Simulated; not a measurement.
**CHGeP+ (quartet): one geometry, many settings**

Aim: run CHGeP+ (quartet) at one geometry under a spread of methods and options, and see what each costs and gives.

The runs use an electronic-structure code, Gaussian basis; the settings change from run to run.

28 further runs of the same task are left out: 4 for a mislabelled method, 8 that didn't finish, 16 set aside as unsound or not needed.

## Step 1: The geometry

The geometry is a PBE0/def2-TZVP stationary point (not a proven minimum) of the parent state, kept for this charge and spin. No spin-orbit coupling is included. The filled d shell of Ge may be among the frozen orbitals whatever the setting's name suggests; the logs give the count.

4 atoms, charge 1, spin multiplicity 4.

Atoms are counted from 1 here; the program's logs count them from 0.

Bond lengths: C1–P2 1.655 Å, P2–Ge3 2.229 Å, Ge3–H4 1.554 Å. Angles: C1–P2–Ge3 111.8°, P2–Ge3–H4 113.9°.

## Step 2: HF/6-31G

Input file in.yaml:

```yaml
crystal:
  periodic: [false, false, false]
  atoms:
    - {symbol: C, position_ang: [0.000000, -0.784213, 2.275657]}
    - {symbol: P, position_ang: [0.000000, 0.518760, 1.254642]}
    - {symbol: Ge, position_ang: [0.000000, -0.106539, -0.885057]}
    - {symbol: H, position_ang: [0.000000, 1.081369, -1.887679]}
basis:
  gaussian: {orbitals: 6-31G}
total_charge: 1
magnetization: {spin_polarized: false, initial_magnetization: 3}
hamiltonian: {xc: hf}
output: {forces: true, orbitals: {seedname: orbitals}}
```

Run with:

```console
dft run in.yaml --threads 1 --pin off --events-out ev --progress --plain --max-ram 2393MiB
```

Output (excerpt; [...] marks lines left out):

```text
Functional definition: HF
  name "HF"
  cite "Fock, Z. Phys. 61, 126 (1930) doi:10.1007/BF01340294"
  parent pbe
[...]
549 factors; integrals over basis functions are off by at most 4.5e-4 eV
[...]
mean field -66767.17879436 eV, -2453.6485642735 hartree, gradient 1.6e-5 eV, S^2 3.750000; 11 other end points of the search recorded, 0 dependent functions left out
[...]
reference -66767.17879436 eV, -2453.6485642735 hartree; 28, 25 occupied and 25, 28 virtual orbitals, 549 factors
Total energy: -66767.17879436 eV, -2453.6485642735 hartree
Atom 0 at     0.000000    -0.784213     2.275657 Å, force     0.000000    -2.394559     0.917658 eV/Å
Atom 1 at     0.000000     0.518760     1.254642 Å, force    -0.000000     3.493350     0.756966 eV/Å
Atom 2 at     0.000000    -0.106539    -0.885057 Å, force     0.000000    -0.900172    -1.888347 eV/Å
Atom 3 at     0.000000     1.081369    -1.887679 Å, force    -0.000000    -0.198619     0.213723 eV/Å
Dipole moment:     0.000000    -0.292915    -0.224519 e Å
```

Run time: 4.9 s. Hardware: 1 thread of Arm Neoverse V2, shared host.

## Step 3: CCSD(T)/cc-pVDZ

Changes to in.yaml since step 2:

```diff
@@ -8,6 +8,6 @@
 basis:
-  gaussian: {orbitals: 6-31G}
+  gaussian: {orbitals: cc-pVDZ, point_charges: [{charge: -1.00, position_ang: [3.155, -0.195, -0.143]}]}
 total_charge: 1
 magnetization: {spin_polarized: false, initial_magnetization: 3}
-hamiltonian: {xc: hf}
-output: {forces: true, orbitals: {seedname: orbitals}}
+hamiltonian: {xc: {name: PBE}}
+correlation: {method: ccsd_t, electrons: valence}
```

The command is unchanged.

Output (excerpt; [...] marks lines left out):

```text
Functional definition: PBE
  name "PBE"
  cite "Perdew, Burke & Ernzerhof, Phys. Rev. Lett. 77, 3865 (1996) doi:10.1103/PhysRevLett.77.3865"
  parent pbe
[...]
697 factors; integrals over basis functions are off by at most 1.2e-3 eV
[...]
mean field -66834.71567512 eV, -2456.1304988634 hartree, gradient 1.7e-6 eV, S^2 3.750000; 8 other end points of the search recorded, 0 dependent functions left out
[...]
unrestricted determinant -66783.17491879 eV, -2454.2364110038 hartree, S^2 4.3452
15 core orbitals not correlated: weight in the atoms' cores, before any rotation towards them, 1.000 or more for the frozen orbitals, at most 0.000 for the correlated occupied ones
reference -66781.00093466 eV, -2454.1565185605 hartree; 13, 10 occupied and 36, 39 virtual orbitals, 697 factors
second order -8.39041549 eV of doubles, -0.98045164 eV of singles
cycle   1  -8.89578723 eV  change    4.7e-1 eV  update   1.4e-1
[...]
cycle  21  -9.55735306 eV  change   -1.7e-6 eV  update   1.6e-5
perturbative correction -0.54178932 eV, -0.0199103902 hartree
Total energy: -66791.10007703 eV, -2454.5276551973 hartree
```

Wall time 19 s (1 thread of Arm Neoverse V2, shared host).

From the report: correlation -10.0991 eV; T1 0.035; largest double amplitude 0.09. The orbitals are Kohn-Sham ones, so correlation energy and T1 don't compare with those on Hartree-Fock orbitals.

## Step 4: MRCISD+Q(3,6)/STO-3G

Input file in.yaml:

```yaml
crystal:
  periodic: [false, false, false]
  atoms:
    - {symbol: C, position_ang: [0.000000, -0.784213, 2.275657]}
    - {symbol: P, position_ang: [0.000000, 0.518760, 1.254642]}
    - {symbol: Ge, position_ang: [0.000000, -0.106539, -0.885057]}
    - {symbol: H, position_ang: [0.000000, 1.081369, -1.887679]}
basis:
  gaussian: {orbitals: STO-3G}
total_charge: 1
magnetization: {spin_polarized: false, initial_magnetization: 3}
correlation: {method: fic_mrcisd_q, electrons: outside_noble_gas, active_space: {window: {electrons: 3, orbitals: 6}}}
accuracy: high
scf: {lower_state_search: full}
```

Same command.

Output (excerpt; [...] marks lines left out):

```text
Functional definition: HF
  name "HF"
  cite "Fock, Z. Phys. 61, 126 (1930) doi:10.1007/BF01340294"
  parent pbe
[...]
513 factors; integrals over basis functions are off by at most 4.8e-9 eV
[...]
mean field -66021.13317106 eV, -2426.2318933050 hartree, gradient 2.0e-8 eV, S^2 3.750000; 19 other end points of the search recorded, 0 dependent functions left out
reference -66021.13317106 eV, -2426.2318933050 hartree; 28, 25 occupied and 5, 8 virtual orbitals, 513 factors
state -66021.14399923 eV, -2426.2322912331 hartree
contracted CI cycle   1: correlation 0.00000000 eV, 0.0000000000 hartree, residual 1.06e1 eV
contracted CI cycle   2: correlation -3.15641587 eV, -0.1159961438 hartree, residual 3.01e0 eV
contracted CI cycle   3: correlation -3.50676077 eV, -0.1288710813 hartree, residual 9.87e-1 eV
contracted CI cycle   4: correlation -3.54600899 eV, -0.1303134268 hartree, residual 3.60e-1 eV
[...]
contracted CI cycle  32: correlation -2.65370568 eV, -0.0975218852 hartree, residual 6.37e-6 eV
contracted CI cycle  33: correlation -2.65370568 eV, -0.0975218852 hartree, residual 3.45e-6 eV
contracted CI cycle  34: correlation -2.65370568 eV, -0.0975218852 hartree, residual 1.91e-6 eV
contracted CI cycle  35: correlation -2.65370568 eV, -0.0975218852 hartree, residual 9.59e-7 eV
contracted CI cycle  36: correlation -2.65370568 eV, -0.0975218852 hartree, residual 5.29e-7 eV
state -66019.95804459 eV, -2426.1887082039 hartree; corrected -66022.99878185 eV, -2426.3004532371 hartree
state -66020.34759070 eV, -2426.2030237595 hartree; corrected -66025.79572145 eV, -2426.4032388714 hartree
the orbitals are reached from a further start. From the first start the search ends at -66021.14399923 eV, -2426.2322912331 hartree
WARN: the results are in doubt because another end's mean lies 0.796 eV lower, and its corrected mean 0.488 eV higher
Total energy: -66025.79572145 eV, -2426.4032388714 hartree
In doubt: another end's mean lies 0.796 eV lower, and its corrected mean 0.488 eV higher
```

Run time: 13 s. Hardware: 1 thread of Arm Neoverse V2, shared host.

From the report: 12 determinants; active occupations 1.00, 0.99, 0.99, 0.01, 0.01, 0.00. Mind the lines of doubt at the end of the log.

## Step 5: CCSD(T) on UHF/cc-pVDZ

Input file in.yaml:

```yaml
crystal:
  periodic: [false, false, false]
  atoms:
    - {symbol: C, position_ang: [0.000000, -0.784213, 2.275657]}
    - {symbol: P, position_ang: [0.000000, 0.518760, 1.254642]}
    - {symbol: Ge, position_ang: [0.000000, -0.106539, -0.885057]}
    - {symbol: H, position_ang: [0.000000, 1.081369, -1.887679]}
basis:
  gaussian: {orbitals: cc-pVDZ}
total_charge: 1
magnetization: {spin_polarized: true, initial_magnetization: 3}
correlation: {method: ccsd_t, electrons: valence, diis_vectors: 4}
```

The command is unchanged.

Output (excerpt; [...] marks lines left out):

```text
Functional definition: HF
  name "HF"
  cite "Fock, Z. Phys. 61, 126 (1930) doi:10.1007/BF01340294"
  parent pbe
[...]
697 factors; integrals over basis functions are off by at most 1.2e-3 eV
[...]
mean field -66778.59490106 eV, -2454.0680984568 hartree, gradient 1.6e-6 eV, S^2 4.668905; 19 other end points of the search recorded, 0 dependent functions left out
determinant -66778.59490106 eV, -2454.0680984568 hartree, with singles and doubles -66786.23569507 eV, -2454.3488924575 hartree
determinant -66778.49911993 eV, -2454.0645785650 hartree, with singles and doubles -66786.11366170 eV, -2454.3444078138 hartree
determinant -66777.54606996 eV, -2454.0295546244 hartree, with singles and doubles -66784.74427233 eV, -2454.2940836826 hartree
determinant -66777.22829992 eV, -2454.0178767912 hartree, with singles and doubles -66785.14557549 eV, -2454.3088313018 hartree
[...]
determinant -66776.46368432 eV, -2453.9897776861 hartree, with singles and doubles -66783.84785995 eV, -2454.2611411353 hartree
determinant -66776.18264363 eV, -2453.9794496311 hartree, with singles and doubles -66784.09898331 eV, -2454.2703697484 hartree
determinant -66778.59490106 eV, -2454.0680984568 hartree, with singles and doubles -66786.27039646 eV, -2454.3501677098 hartree
determinant -66778.49911993 eV, -2454.0645785650 hartree, with singles and doubles -66786.14907445 eV, -2454.3457092082 hartree
15 core orbitals not correlated: weight in the atoms' cores, before any rotation towards them, 1.000 or more for the frozen orbitals, at most 0.000 for the correlated occupied ones
reference -66778.59490106 eV, -2454.0680984568 hartree; 13, 10 occupied and 36, 39 virtual orbitals, 697 factors
second order -6.03459237 eV of doubles, -0.00000000 eV of singles
cycle   1  -7.67549414 eV  change    1.3e-6 eV  update   3.2e-6
perturbative correction -0.43096321 eV, -0.0158376060 hartree
Total energy: -66786.70135842 eV, -2454.3660052698 hartree
```

It took 53 s on 1 thread of Arm Neoverse V2, shared host.

From the report: ⟨S²⟩ of the determinant 4.669 (pure quartet: 3.75); correlation -8.1065 eV; T1 0.056; largest double amplitude 0.10. The determinant is far from a pure spin state, so its energy mixes those of several spin states (harmless only where they are near-degenerate, as at dissociation).

## Step 6: BCCD on ROHF/cc-pVDZ

Changes to in.yaml since step 5:

```diff
@@ -10,3 +10,4 @@
 total_charge: 1
-magnetization: {spin_polarized: true, initial_magnetization: 3}
-correlation: {method: ccsd_t, electrons: valence, diis_vectors: 4}
+magnetization: {spin_polarized: false, initial_magnetization: 3}
+correlation: {method: bccd, electrons: outside_noble_gas, diis_vectors: 2}
+accuracy: high
```

Launched as before.

Output (excerpt; [...] marks lines left out):

```text
Functional definition: HF
  name "HF"
  cite "Fock, Z. Phys. 61, 126 (1930) doi:10.1007/BF01340294"
  parent pbe
[...]
1350 factors; integrals over basis functions are off by at most 4.7e-9 eV
[...]
mean field -66777.74055090 eV, -2454.0367016673 hartree, gradient 1.3e-8 eV, S^2 3.750000; 18 other end points of the search recorded, 0 dependent functions left out
[...]
determinant -66777.74055090 eV, -2454.0367016673 hartree, with singles and doubles -66785.65014494 eV, -2454.3273738871 hartree
determinant -66776.92023812 eV, -2454.0065557285 hartree, with singles and doubles -66785.66328087 eV, -2454.3278566236 hartree
determinant -66776.90823771 eV, -2454.0061147216 hartree, with singles and doubles -66785.67002868 eV, -2454.3281046009 hartree
determinant -66776.87290150 eV, -2454.0048161398 hartree, with singles and doubles -66785.67170813 eV, -2454.3281663195 hartree
[...]
determinant -66776.92023812 eV, -2454.0065557285 hartree, with singles and doubles -66785.69029714 eV, -2454.3288494532 hartree
determinant -66776.90823771 eV, -2454.0061147216 hartree, with singles and doubles -66785.69147352 eV, -2454.3288926843 hartree
determinant -66776.87290150 eV, -2454.0048161398 hartree, with singles and doubles -66785.68932208 eV, -2454.3288136204 hartree
unrestricted determinant -66778.59505328 eV, -2454.0681040507 hartree, S^2 4.6689
20 core orbitals not correlated: weight in the atoms' cores, before any rotation towards them, 0.999 or more for the frozen orbitals, at most 0.000 for the correlated occupied ones
reference -66776.90823771 eV, -2454.0061147216 hartree; 8, 5 occupied and 36, 39 virtual orbitals, 1350 factors
second order -7.41316446 eV of doubles, -0.18359852 eV of singles
cycle   1  -8.70831617 eV  change    7.5e-2 eV  update   6.5e-2
[...]
cycle  69  -8.82263309 eV  change  -5.9e-10 eV  update   1.1e-9
Total energy: -66785.73087080 eV, -2454.3303405076 hartree
```

Run time: 86 s. Hardware: 1 thread of Arm Neoverse V2, shared host; peak memory 0.29 GiB.

From the report: correlation -8.8226 eV; largest double amplitude 0.09.

[end of part 1 of 2]
